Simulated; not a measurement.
# Cs3Rb3B: stability and properties of the best candidate

A search for Cs3Rb3B left this cell lowest. How does it stand further tests, what are its properties?

Method: DFT PBE, scalar-relativistic, plane waves, PAW, unless a step names another level.

3 further runs of the same task are left out: 2 that didn't finish, 1 set aside as unsound or not needed.

## Step 1: The starting structure

Symmetry: P1, No. 1, triclinic system. Conventional cell: a = 8.868 Å, b = 8.877 Å, c = 9.700 Å, α = 90.20°, β = 116.86°, γ = 119.89°. Around Cs (site symmetry 1) lie 1 B at 3.36 Å. Rb (site symmetry 1) is surrounded by 1 B at 3.30 Å. B (site symmetry 1) is surrounded by 3 Rb at 3.30 Å and 3 Cs at 3.36 Å.

Cell or atoms stand a little off a more symmetric structure (R3 at a tolerance of 0.3 Å), so results at this geometry aren't those of that ideal crystal.

Structure file:

```xyz
7
Lattice="8.8675 0.0053 -0.0041 -4.4280 7.6935 -0.0017 -4.3775 -2.5560 8.2697" Properties=species:S:1:pos:R:3 pbc="T T T"
Cs   -3.0457   -0.1557    4.5620
Cs    1.4409    2.7679    4.5551
Cs   -2.7082    5.1112    4.5633
Rb   -1.3693    2.2833    0.1679
Rb    2.6540    0.0376    0.1616
Rb    3.1364    5.3692    0.1604
B     0.0526    5.1397    6.4859
```

It came out lowest among 21 distinct ends of the trial cells. At a tolerance of 0.05 Å it has space group P1 (No. 1).

## Step 2: Kick test: the unmoved cell on a coarse mesh

input.yaml reads:

```yaml
crystal:
  lattice:
    - [8.8675199001, 0.0052526272, -0.0040594231]
    - [-4.4280383162, 7.6935206157, -0.0017186411]
    - [-4.3775331343, -2.5559945331, 8.2697446507]
  atoms:
    - { symbol: Cs, position: [0.010297194, 0.1630429377, 0.5516843243] }
    - { symbol: Cs, position: [0.7054994253, 0.542433136, 0.5512763669] }
    - { symbol: Cs, position: [0.3903956534, 0.84752683, 0.5521727205] }
    - { symbol: Rb, position: [0.0072068978, 0.3035431618, 0.0203654837] }
    - { symbol: Rb, position: [0.3146142474, 0.0112106086, 0.0196985094] }
    - { symbol: Rb, position: [0.7150660398, 0.704006426, 0.0198991028] }
    - { symbol: B, position: [0.8569205423, 0.9282369002, 0.7849034925] }
basis:
  ecutwfc: 420
kpoints:
  mp_grid: { grid: [4, 4, 4] }
hamiltonian:
  xc: pbe
scf:
  occupations: { method: gaussian, width: 0.2 }
  lower_state_search: "off"
output:
  forces: true
  stress: true
  eigenvalues: true
```

Started as:

```bash
> dft run input.yaml --threads 1 --pin off --max-ram 2560MiB --backend cpu --events-out ev --progress --plain --runs-dir out
```

Log, shortened:

```text
[...]
SCF converged after 9 iterations
Free energy (F): -26966.781743 eV
[...]
E sigma→0 (E₀):  -26966.707057 eV
Entropy (-TS):   -0.149372 eV (-21.339 meV/atom)
Fermi energy:    2.428273 eV
[...]
--- Forces (eV/Å), atoms counted from 1 ---
  atom   1  Cs     0.00021190    -0.00066847     0.00037746
  atom   2  Cs     0.00226734    -0.00008800    -0.00114343
  atom   3  Cs     0.00070641    -0.00025194    -0.00042440
  atom   4  Rb    -0.00166208     0.00284692    -0.00024310
  atom   5  Rb     0.00250148    -0.00045864    -0.00015241
  atom   6  Rb    -0.00057910    -0.00228371     0.00004605
  atom   7  B     -0.00344604     0.00090393     0.00152607
[...]
--- Stress (GPa, compression-positive) ---
        0.007117      -0.001355      -0.005396
       -0.001355       0.004783       0.000124
       -0.005396       0.000124       0.020189
  P = ⅓ Tr σ = 0.0107 GPa (0.107 kbar)
--- Band table (eV; the first three rows and the last of 36) ---
[...]
```

Run time: 71 s. Hardware: 1 thread of Arm Neoverse V1, shared host; peak memory 0.91 GiB.

The cell holds 7 atoms.

[end of part 1 of 4]
